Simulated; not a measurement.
# Sr²⁺ in [Kr]: an all-electron calculation

What are the levels of the strontium ion Sr2+, how large are its shells, and how does its energy divide?

Method: scalar-relativistic Kohn-Sham, exchange-only LDA, spin-polarised, spherical densities, finite nucleus. Code: a radial shooting solver on a logarithmic mesh, Libxc functionals.

**1. The atom as given**

| Property | Result |
| --- | --- |
| element | strontium (Z = 38) |
| charge | +2 |
| electrons | 36 |
| configuration | [Kr] |
| nuclear rms radius | 4.224 fm |

The outer shells:

Sr²⁺
```
[Ar] core
3d [↑↓][↑↓][↑↓][↑↓][↑↓]
4s [↑↓]
4p [↑↓][↑↓][↑↓]
```

**2. Self-consistent calculation**

The run's settings:

```text
Z 38
configuration [Kr] 5s0 4d0 5p0 4f0
relativity scalar-relativistic
functional lda,
spin polarised
nucleus finite rms 4.224 fm
c 137.035999084
```

What does the calculation give?

**Answer**, as computed:

| quantity | value |
| --- | --- |
| total energy | -3171.76404 hartree |
| exchange-correlation share of it | 3.07 % |
| −T/E | 1.0259 |
| highest occupied level | 4p, -35.109 eV |
| most extended occupied level | 4p up, <r> = 1.55 bohr |
| radius at density 0.001 e/bohr³ | 3.35 bohr |
| maxima of the radial density | 3 |
| ionisation energy, NIST | 42.884 (exp.) eV |

The radial density shows 3 maxima for 4 occupied principal shells; where shells overlap, one shows as a shoulder or not at all. −T/E is 1.026: with relativity the kinetic term as defined here no longer equals −E. Minus the highest eigenvalue, 35.109 eV, is 82 % of the tabulated ionisation energy (42.884 eV); the potential of a semilocal functional falls off too fast, so its top eigenvalue is too shallow. 

**Sources of the measured values.**

From NIST: ionisation energy of Sr²⁺ 42.8835 eV.

Cost: the run behind this took 0.16 s of wall time on one thread (processor not recorded).
